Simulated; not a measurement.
# C3H7ClMg: a spread of methods and bases

Aim: run C3H7ClMg under a spread of inputs, and see what each costs and gives.

Method: the settings change from run to run; program: unnamed code, Gaussian basis.

### 1 The geometry

The structure was relaxed beforehand with PBE0-D4 in a triple-zeta def2 set.

SMILES `C[CH](C)[Mg][Cl]`, 12 atoms, charge 0, spin multiplicity 1.

Atoms are counted from 1 here; the program's logs count them from 0.

Bond lengths: C1–C2 1.527 Å, C1–H6 1.094 Å, C1–H7 1.095 Å, C1–H8 1.100 Å, C2–C3 1.527 Å, C2–Mg4 2.102 Å, C2–H9 1.099 Å, C3–H10 1.094 Å, C3–H11 1.095 Å, C3–H12 1.100 Å, Mg4–Cl5 2.196 Å. Angles: C2–C1–H6 112.8°, C2–C1–H7 112.0°, C2–C1–H8 111.2°, H6–C1–H7 107.2°, H6–C1–H8 106.9°, H7–C1–H8 106.3°, C1–C2–C3 110.7°, C1–C2–Mg4 112.7°, C1–C2–H9 107.7°, C3–C2–Mg4 112.7°, C3–C2–H9 107.7°, Mg4–C2–H9 105.0°, C2–C3–H10 112.8°, C2–C3–H11 112.0°, C2–C3–H12 111.2°, H10–C3–H11 107.2°, H10–C3–H12 106.9°, H11–C3–H12 106.3° and more.

### 2 SPW92/def2-TZVPD

This run has atoms shaken by 0.08 Å, density fitting with def2-universal-jkfit.

in.yaml reads:

```yaml
crystal:
  periodic: [false, false, false]
  atoms:
    - {symbol: C, position_ang: [-1.285097, -0.636499, 0.585410]}
    - {symbol: C, position_ang: [0.161764, 0.350057, 0.322566]}
    - {symbol: C, position_ang: [1.302440, -0.514705, 0.044703]}
    - {symbol: Mg, position_ang: [-0.273195, 1.756476, -1.157314]}
    - {symbol: Cl, position_ang: [-0.684380, 3.424739, -2.685393]}
    - {symbol: H, position_ang: [-1.962055, 0.093727, 0.895592]}
    - {symbol: H, position_ang: [-1.330082, -1.102448, -0.317677]}
    - {symbol: H, position_ang: [-1.008337, -1.179609, 1.237506]}
    - {symbol: H, position_ang: [0.368476, 0.951631, 1.231604]}
    - {symbol: H, position_ang: [2.275252, -0.080467, -0.176556]}
    - {symbol: H, position_ang: [1.186329, -1.209382, -0.879617]}
    - {symbol: H, position_ang: [1.477958, -1.317017, 0.856531]}
basis:
  gaussian: {orbitals: def2-TZVPD, fitting: {mean_field: def2-universal-jkfit}}
hamiltonian: {xc: {name: SPW92}}
output: {forces: true}
```

Started as:

```sh
dft run in.yaml --threads 4 --pin off --events-out ev --progress --plain --max-ram 10444MiB
```

The program printed:

```text
Functional definition: SPW92
  name "SPW92"
  cite "Dirac, Proc. Camb. Phil. Soc. 26, 376 (1930) doi:10.1017/S0305004100016108"
  cite "Slater, Phys. Rev. 81, 385 (1951) doi:10.1103/PhysRev.81.385"
  cite "Perdew & Wang, Phys. Rev. B 45, 13244 (1992) doi:10.1103/PhysRevB.45.13244"
  exchange = slater_x
  correlation = pw_c
591 factors; integrals over basis functions are off by at most 7.6e-1 eV
mean field evaluation 1: about -21075.3346 eV, gradient 9.2e1 eV
mean field evaluation 2: about -20959.6616 eV, gradient 1.9e2 eV
mean field evaluation 4: about -21094.0849 eV, gradient 3.1e1 eV
mean field evaluation 8: about -21096.3779 eV, gradient 2.3e-1 eV
mean field evaluation 16: about -21096.3753 eV, gradient 5.0e-5 eV
mean field -21096.37532607 eV, -775.2774935963 hartree, gradient 5.0e-5 eV, S^2 0.000000; 0 other end points of the search recorded, 0 dependent functions left out
the calculation of the forces begins
reference -21096.37539285 eV, -775.2774960505 hartree; 27, 27 occupied and 228, 228 virtual orbitals, 591 factors
Total energy: -21096.37539285 eV, -775.2774960505 hartree
Atom 0 at    -1.285097    -0.636499     0.585410 Å, force     1.646154     9.730505    -6.850783 eV/Å
Atom 1 at     0.161764     0.350057     0.322566 Å, force    -2.542337    -0.388404     0.300032 eV/Å
Atom 2 at     1.302440    -0.514705     0.044703 Å, force     0.636416    -3.397576    -0.776510 eV/Å
Atom 3 at    -0.273195     1.756476    -1.157314 Å, force    -0.163332     0.739872    -0.609618 eV/Å
Atom 4 at    -0.684380     3.424739    -2.685393 Å, force     0.168921    -0.760004     0.665788 eV/Å
Atom 5 at    -1.962055     0.093727     0.895592 Å, force    -1.909041     0.854522     0.221733 eV/Å
Atom 6 at    -1.330082    -1.102448    -0.317677 Å, force    -1.026826    -1.400038    -2.774070 eV/Å
Atom 7 at    -1.008337    -1.179609     1.237506 Å, force     3.447156    -7.643988     9.117448 eV/Å
Atom 8 at     0.368476     0.951631     1.231604 Å, force    -0.295358    -0.187717     0.059758 eV/Å
Atom 9 at     2.275252    -0.080467    -0.176556 Å, force     0.372620     0.627879     0.257624 eV/Å
Atom 10 at     1.186329    -1.209382    -0.879617 Å, force    -0.261451     0.894862     0.918802 eV/Å
Atom 11 at     1.477958    -1.317017     0.856531 Å, force    -0.072923     0.930088    -0.530205 eV/Å
Dipole moment:     0.118354    -0.481903     0.427556 e Å
```

Wall time 1.5 s (4 threads of Arm Neoverse V2, shared host); peak memory 0.33 GiB.

Largest force 12.387 eV/Å, dipole 3.15 D.

### 3 rPW86-PBE/6-31G*

Options: finite nuclei, rVV10 dispersion, high accuracy, the search for lower states set to full.

in.yaml reads:

```yaml
crystal:
  periodic: [false, false, false]
  atoms:
    - {symbol: C, position_ang: [-1.145971, -0.589078, 0.586797]}
    - {symbol: C, position_ang: [0.085278, 0.273156, 0.316225]}
    - {symbol: C, position_ang: [1.292469, -0.601119, -0.017038]}
    - {symbol: Mg, position_ang: [-0.265320, 1.757401, -1.129663]}
    - {symbol: Cl, position_ang: [-0.632135, 3.303780, -2.645625]}
    - {symbol: H, position_ang: [-2.009859, -0.002692, 0.914183]}
    - {symbol: H, position_ang: [-1.455562, -1.153553, -0.299489]}
    - {symbol: H, position_ang: [-0.946687, -1.332208, 1.372659]}
    - {symbol: H, position_ang: [0.316544, 0.823109, 1.239003]}
    - {symbol: H, position_ang: [2.214716, -0.023538, -0.131930]}
    - {symbol: H, position_ang: [1.147451, -1.166409, -0.944074]}
    - {symbol: H, position_ang: [1.475976, -1.344149, 0.772752]}
basis:
  gaussian: {orbitals: "6-31G*", nuclear_model: gaussian}
hamiltonian: {xc: {name: rPW86-PBE}, dispersion: rvv10}
accuracy: high
scf: {lower_state_search: full}
output: {forces: true}
```

Same command.

The program printed:

```text
Functional definition: rPW86-PBE+rVV10
  name "rPW86-PBE+rVV10"
  cite "Murray, Lee & Langreth, J. Chem. Theory Comput. 5, 2754 (2009) doi:10.1021/ct900365q"
  cite "Perdew, Burke & Ernzerhof, Phys. Rev. Lett. 77, 3865 (1996) doi:10.1103/PhysRevLett.77.3865"
  cite "Vydrov & Van Voorhis, J. Chem. Phys. 133, 244103 (2010) doi:10.1063/1.3521275"
  cite "Sabatini, Gorni & de Gironcoli, Phys. Rev. B 87, 041108(R) (2013) doi:10.1103/PhysRevB.87.041108"
  parent "pbe"
  exchange = rpw86_x
  correlation = pbe_c + rvv10(6.3, 0.0093)
2207 factors; integrals over basis functions are off by at most 1.8e-8 eV
mean field evaluation 1: about -21197.8842 eV, gradient 7.3e1 eV
mean field evaluation 2: about -21197.8674 eV, gradient 7.3e1 eV
mean field evaluation 4: about -21210.4480 eV, gradient 2.3e1 eV
mean field evaluation 8: about -21212.1170 eV, gradient 3.6e-1 eV
mean field evaluation 16: about -21212.1151 eV, gradient 2.2e-5 eV
mean field evaluation 32: about -21174.4228 eV, gradient 4.4e1 eV
mean field -21212.11511292 eV, -779.5308523117 hartree, gradient 1.8e-8 eV, S^2 0.000000; 0 other end points of the search recorded, 0 dependent functions left out
the calculation of the forces begins
reference -21212.11512903 eV, -779.5308529039 hartree; 27, 27 occupied and 70, 70 virtual orbitals, 2207 factors
Total energy: -21212.11512903 eV, -779.5308529039 hartree
Atom 0 at    -1.145971    -0.589078     0.586797 Å, force    -0.127023     0.005942    -0.029663 eV/Å
Atom 1 at     0.085278     0.273156     0.316225 Å, force     0.008428     0.087126     0.030055 eV/Å
Atom 2 at     1.292469    -0.601119    -0.017038 Å, force     0.097903     0.005249    -0.085306 eV/Å
Atom 3 at    -0.265320     1.757401    -1.129663 Å, force     0.024385    -0.106237     0.100197 eV/Å
Atom 4 at    -0.632135     3.303780    -2.645625 Å, force    -0.067706     0.283627    -0.279352 eV/Å
Atom 5 at    -2.009859    -0.002692     0.914183 Å, force    -0.258639     0.163162     0.098688 eV/Å
Atom 6 at    -1.455562    -1.153553    -0.299489 Å, force    -0.093292    -0.170474    -0.249748 eV/Å
Atom 7 at    -0.946687    -1.332208     1.372659 Å, force     0.071022    -0.215943     0.232802 eV/Å
Atom 8 at     0.316544     0.823109     1.239003 Å, force     0.060308     0.173766     0.240753 eV/Å
Atom 9 at     2.214716    -0.023538    -0.131930 Å, force     0.276210     0.160424    -0.033790 eV/Å
Atom 10 at     1.147451    -1.166409    -0.944074 Å, force    -0.035549    -0.170800    -0.264013 eV/Å
Atom 11 at     1.475976    -1.344149     0.772752 Å, force     0.043953    -0.215844     0.239376 eV/Å
Dipole moment:     0.095215    -0.374445     0.393540 e Å
```

It took 29 s on 4 threads of Arm Neoverse V2, shared host; peak memory 0.49 GiB.

Largest force 0.404 eV/Å, dipole 2.65 D.

### 4 LC-wPBE/aug-pcseg-2

This run has charge +1, multiplicity 2, the search for lower states set to full.

in.yaml, as its differences from that of step 3:

```diff
@@ -16,5 +16,6 @@
 basis:
-  gaussian: {orbitals: "6-31G*", nuclear_model: gaussian}
-hamiltonian: {xc: {name: rPW86-PBE}, dispersion: rvv10}
-accuracy: high
+  gaussian: {orbitals: aug-pcseg-2}
+total_charge: 1
+magnetization: {spin_polarized: true, initial_magnetization: 1}
+hamiltonian: {xc: {name: LC-wPBE}}
 scf: {lower_state_search: full}
```

Same command.

The program printed:

```text
Functional definition: LC-wPBE
  name "LC-wPBE"
  cite "Vydrov & Scuseria, J. Chem. Phys. 125, 234109 (2006) doi:10.1063/1.2409292"
  cite "Heyd & Scuseria, J. Chem. Phys. 120, 7274 (2004) doi:10.1063/1.1668634"
  cite "Ernzerhof & Perdew, J. Chem. Phys. 109, 3313 (1998) doi:10.1063/1.476928"
  cite "Perdew, Burke & Ernzerhof, Phys. Rev. Lett. 77, 3865 (1996) doi:10.1103/PhysRevLett.77.3865"
  parent pbe
  parameter omega = 0.4/bohr
  exchange = pbe_x_sr(omega) + exact_x_lr(omega)
  correlation = pbe_c
1628 factors; their error is unknown
949 factors; integrals over basis functions are off by at most 2.5e-5 eV
mean field evaluation 1: about -21164.3438 eV, gradient 5.2e1 eV
mean field evaluation 2: about -21150.5320 eV, gradient 6.7e1 eV
mean field evaluation 4: about -21177.6048 eV, gradient 5.2e0 eV
mean field evaluation 8: about -21177.8444 eV, gradient 8.6e-1 eV
mean field evaluation 16: about -21180.3202 eV, gradient 5.3e-2 eV
mean field evaluation 32: about -21114.6677 eV, gradient 7.9e1 eV
mean field evaluation 64: about -21180.3237 eV, gradient 2.9e-1 eV
mean field evaluation 96: about -21180.2711 eV, gradient 8.4e-4 eV
mean field -21180.27107029 eV, -778.3606053299 hartree, gradient 1.7e-5 eV, S^2 0.754540; 4 other end points of the search recorded, 0 dependent functions left out
the calculation of the forces begins
reference -21180.27107031 eV, -778.3606053304 hartree; 27, 26 occupied and 350, 351 virtual orbitals, 1628 factors
Total energy: -21180.27107031 eV, -778.3606053304 hartree
Atom 0 at    -1.145971    -0.589078     0.586797 Å, force    -0.698658     1.063281    -1.239074 eV/Å
Atom 1 at     0.085278     0.273156     0.316225 Å, force     0.804401    -4.255800     3.330906 eV/Å
Atom 2 at     1.292469    -0.601119    -0.017038 Å, force     0.049024     1.059898    -1.424130 eV/Å
Atom 3 at    -0.265320     1.757401    -1.129663 Å, force    -0.325396     1.436907    -1.345239 eV/Å
Atom 4 at    -0.632135     3.303780    -2.645625 Å, force     0.168019    -0.718170     0.694764 eV/Å
Atom 5 at    -2.009859    -0.002692     0.914183 Å, force     0.091057    -0.086852     0.081712 eV/Å
Atom 6 at    -1.455562    -1.153553    -0.299489 Å, force     0.089515    -0.082569     0.125818 eV/Å
Atom 7 at    -0.946687    -1.332208     1.372659 Å, force     0.343339     0.294240    -0.071912 eV/Å
Atom 8 at     0.316544     0.823109     1.239003 Å, force    -0.122450     1.159836    -0.516798 eV/Å
Atom 9 at     2.214716    -0.023538    -0.131930 Å, force    -0.043341    -0.086282     0.114906 eV/Å
Atom 10 at     1.147451    -1.166409    -0.944074 Å, force    -0.021139    -0.082043     0.153250 eV/Å
Atom 11 at     1.475976    -1.344149     0.772752 Å, force    -0.334370     0.297553     0.095796 eV/Å
Dipole moment:     0.276140    -1.110988     1.140217 e Å
```

Wall time 42 s (4 threads of Arm Neoverse V2, shared host); peak memory 2.7 GiB.

Largest force 5.464 eV/Å, ⟨S²⟩ 0.755.

### 5 RPBE/6-31++G**

This run has multiplicity 3, atoms shaken by 0.03 Å, D3(BJ) with three-body dispersion.

in.yaml reads:

```yaml
crystal:
  periodic: [false, false, false]
  atoms:
    - {symbol: C, position_ang: [-1.220250, -0.615394, 0.584133]}
    - {symbol: C, position_ang: [0.132954, 0.304131, 0.317930]}
    - {symbol: C, position_ang: [1.354560, -0.584057, -0.041494]}
    - {symbol: Mg, position_ang: [-0.253410, 1.748239, -1.102674]}
    - {symbol: Cl, position_ang: [-0.643983, 3.334112, -2.673908]}
    - {symbol: H, position_ang: [-2.066622, -0.076781, 0.994180]}
    - {symbol: H, position_ang: [-1.452642, -1.108815, -0.294283]}
    - {symbol: H, position_ang: [-0.946274, -1.356067, 1.380143]}
    - {symbol: H, position_ang: [0.309067, 0.821609, 1.228896]}
    - {symbol: H, position_ang: [2.229679, -0.022297, -0.107866]}
    - {symbol: H, position_ang: [1.120622, -1.173014, -0.927110]}
    - {symbol: H, position_ang: [1.450325, -1.333065, 0.759682]}
basis:
  gaussian: {orbitals: "6-31++G**"}
magnetization: {spin_polarized: true, initial_magnetization: 2}
hamiltonian: {xc: {name: RPBE}, dispersion: d3bjatm}
```

Same command.

The program printed:

```text
Functional definition: RPBE
  name "RPBE"
  cite "Hammer, Hansen & Nørskov, Phys. Rev. B 59, 7413 (1999) doi:10.1103/PhysRevB.59.7413"
  cite "Perdew, Burke & Ernzerhof, Phys. Rev. Lett. 77, 3865 (1996) doi:10.1103/PhysRevLett.77.3865"
  parameter kappa = 0.804
  parameter beta = 0.06672455060314922
  exchange = rpbe_x(kappa = kappa, mu = beta*pi^2/3)
  correlation = pbe_c(beta = beta)
1484 factors; their error is unknown
mean field evaluation 1: about -21147.3387 eV, gradient 7.5e1 eV
mean field evaluation 2: about -20605.9754 eV, gradient 2.0e2 eV
mean field evaluation 4: about -21174.1657 eV, gradient 4.0e1 eV
mean field evaluation 8: about -21188.2642 eV, gradient 1.8e0 eV
mean field evaluation 16: about -21188.2063 eV, gradient 2.1e-2 eV
mean field evaluation 32: about -21182.4794 eV, gradient 2.0e1 eV
mean field evaluation 64: about -21188.1709 eV, gradient 6.0e-1 eV
mean field evaluation 96: about -21188.1837 eV, gradient 3.9e-1 eV
mean field -21188.20629079 eV, -778.6522193045 hartree, gradient 9.2e-6 eV, S^2 2.003751; 8 other end points of the search recorded, 0 dependent functions left out
reference -21188.20640116 eV, -778.6522233605 hartree; 28, 26 occupied and 117, 119 virtual orbitals, 1484 factors
Total energy: -21189.53892286 eV, -778.7011926297 hartree
```

Run time: 9.5 s. Hardware: 4 threads of Arm Neoverse V2, shared host; peak memory 0.32 GiB.

⟨S²⟩ 2.004.

### 6 BHLYP/def2-SVP

in.yaml reads:

```yaml
crystal:
  periodic: [false, false, false]
  atoms:
    - {symbol: C, position_ang: [-1.145971, -0.589078, 0.586797]}
    - {symbol: C, position_ang: [0.085278, 0.273156, 0.316225]}
    - {symbol: C, position_ang: [1.292469, -0.601119, -0.017038]}
    - {symbol: Mg, position_ang: [-0.265320, 1.757401, -1.129663]}
    - {symbol: Cl, position_ang: [-0.632135, 3.303780, -2.645625]}
    - {symbol: H, position_ang: [-2.009859, -0.002692, 0.914183]}
    - {symbol: H, position_ang: [-1.455562, -1.153553, -0.299489]}
    - {symbol: H, position_ang: [-0.946687, -1.332208, 1.372659]}
    - {symbol: H, position_ang: [0.316544, 0.823109, 1.239003]}
    - {symbol: H, position_ang: [2.214716, -0.023538, -0.131930]}
    - {symbol: H, position_ang: [1.147451, -1.166409, -0.944074]}
    - {symbol: H, position_ang: [1.475976, -1.344149, 0.772752]}
basis:
  gaussian: {orbitals: def2-SVP}
hamiltonian: {xc: {name: BHLYP}}
output: {forces: true}
```

Launched as before.

The program printed:

```text
Functional definition: BHLYP
  name "BHLYP"
  cite "Becke, J. Chem. Phys. 98, 1372 (1993) doi:10.1063/1.464304"
  cite "Becke, Phys. Rev. A 38, 3098 (1988) doi:10.1103/PhysRevA.38.3098"
  cite "Lee, Yang & Parr, Phys. Rev. B 37, 785 (1988) doi:10.1103/PhysRevB.37.785"
  parameter a = 0.5
  exchange = (1 - a)*b88_x + a*exact_x
  correlation = lyp_c
1108 factors; integrals over basis functions are off by at most 1.4e-3 eV
mean field evaluation 1: about -21177.0052 eV, gradient 4.9e1 eV
mean field evaluation 2: about -21176.5957 eV, gradient 5.1e1 eV
mean field evaluation 4: about -21183.4295 eV, gradient 1.9e0 eV
mean field evaluation 8: about -21183.9822 eV, gradient 2.2e-1 eV
mean field evaluation 16: about -21183.9825 eV, gradient 7.5e-5 eV
mean field -21183.98249135 eV, -778.4969975381 hartree, gradient 7.5e-5 eV, S^2 0.000000; 0 other end points of the search recorded, 0 dependent functions left out
the calculation of the forces begins
reference -21183.98267660 eV, -778.4970043459 hartree; 27, 27 occupied and 86, 86 virtual orbitals, 1108 factors
Total energy: -21183.98267660 eV, -778.4970043459 hartree
Atom 0 at    -1.145971    -0.589078     0.586797 Å, force     0.024487    -0.014677     0.037443 eV/Å
Atom 1 at     0.085278     0.273156     0.316225 Å, force     0.000397    -0.001396    -0.000788 eV/Å
Atom 2 at     1.292469    -0.601119    -0.017038 Å, force    -0.005032    -0.014110     0.044852 eV/Å
Atom 3 at    -0.265320     1.757401    -1.129663 Å, force     0.009780    -0.044569     0.039088 eV/Å
Atom 4 at    -0.632135     3.303780    -2.645625 Å, force    -0.020446     0.093561    -0.083951 eV/Å
Atom 5 at    -2.009859    -0.002692     0.914183 Å, force    -0.035043     0.016335     0.015046 eV/Å
Atom 6 at    -1.455562    -1.153553    -0.299489 Å, force    -0.018900    -0.021330    -0.027771 eV/Å
Atom 7 at    -0.946687    -1.332208     1.372659 Å, force    -0.022317    -0.003703     0.005293 eV/Å
Atom 8 at     0.316544     0.823109     1.239003 Å, force     0.003044    -0.000521     0.013115 eV/Å
Atom 9 at     2.214716    -0.023538    -0.131930 Å, force     0.038062     0.015867    -0.003102 eV/Å
Atom 10 at     1.147451    -1.166409    -0.944074 Å, force     0.003632    -0.021485    -0.033322 eV/Å
Atom 11 at     1.475976    -1.344149     0.772752 Å, force     0.022336    -0.003972    -0.005904 eV/Å
Dipole moment:     0.077000    -0.280720     0.318218 e Å
```

It took 1.7 s on 4 threads of Arm Neoverse V2, shared host.

Largest force 0.127 eV/Å, dipole 2.07 D.

### 7 SPW92/STO-3G

Options: high accuracy.

in.yaml, as its differences from that of step 6:

```diff
@@ -16,4 +16,5 @@
 basis:
-  gaussian: {orbitals: def2-SVP}
-hamiltonian: {xc: {name: BHLYP}}
+  gaussian: {orbitals: STO-3G}
+hamiltonian: {xc: {name: SPW92}}
+accuracy: high
 output: {forces: true}
```

Launched as before.

The program printed:

```text
Functional definition: SPW92
  name "SPW92"
  cite "Dirac, Proc. Camb. Phil. Soc. 26, 376 (1930) doi:10.1017/S0305004100016108"
  cite "Slater, Phys. Rev. 81, 385 (1951) doi:10.1103/PhysRev.81.385"
  cite "Perdew & Wang, Phys. Rev. B 45, 13244 (1992) doi:10.1103/PhysRevB.45.13244"
  exchange = slater_x
  correlation = pw_c
802 factors; integrals over basis functions are off by at most 1.4e-8 eV
mean field evaluation 1: about -20849.9596 eV, gradient 3.0e1 eV
mean field evaluation 2: about -20846.9792 eV, gradient 4.2e1 eV
mean field evaluation 4: about -20853.0880 eV, gradient 1.7e0 eV
mean field evaluation 8: about -20852.9701 eV, gradient 6.9e-2 eV
mean field evaluation 16: about -20852.9702 eV, gradient 7.4e-7 eV
mean field -20852.97015011 eV, -766.3325183656 hartree, gradient 1.2e-8 eV, S^2 0.000000; 0 other end points of the search recorded, 0 dependent functions left out
the calculation of the forces begins
reference -20852.97015281 eV, -766.3325184649 hartree; 27, 27 occupied and 13, 13 virtual orbitals, 802 factors
Total energy: -20852.97015281 eV, -766.3325184649 hartree
Atom 0 at    -1.145971    -0.589078     0.586797 Å, force    -0.110897    -0.217209    -0.004571 eV/Å
Atom 1 at     0.085278     0.273156     0.316225 Å, force    -0.329180     1.815327    -1.369315 eV/Å
Atom 2 at     1.292469    -0.601119    -0.017038 Å, force     0.093091    -0.217741    -0.054891 eV/Å
Atom 3 at    -0.265320     1.757401    -1.129663 Å, force     0.032536    -0.282472     0.133645 eV/Å
Atom 4 at    -0.632135     3.303780    -2.645625 Å, force     0.259709    -1.082653     1.073660 eV/Å
Atom 5 at    -2.009859    -0.002692     0.914183 Å, force    -0.229353     0.256586     0.115729 eV/Å
Atom 6 at    -1.455562    -1.153553    -0.299489 Å, force    -0.043621    -0.163942    -0.288760 eV/Å
Atom 7 at    -0.946687    -1.332208     1.372659 Å, force     0.053527    -0.157960     0.185074 eV/Å
Atom 8 at     0.316544     0.823109     1.239003 Å, force     0.074963     0.117690     0.301243 eV/Å
Atom 9 at     2.214716    -0.023538    -0.131930 Å, force     0.259092     0.254060    -0.005276 eV/Å
Atom 10 at     1.147451    -1.166409    -0.944074 Å, force    -0.097608    -0.163726    -0.275365 eV/Å
Atom 11 at     1.475976    -1.344149     0.772752 Å, force     0.037741    -0.157961     0.188827 eV/Å
Dipole moment:     0.102201    -0.374251     0.422227 e Å
```

Wall time 1.1 s (4 threads of Arm Neoverse V2, shared host).

Largest force 2.298 eV/Å, dipole 2.75 D.

[end of part 1 of 2]
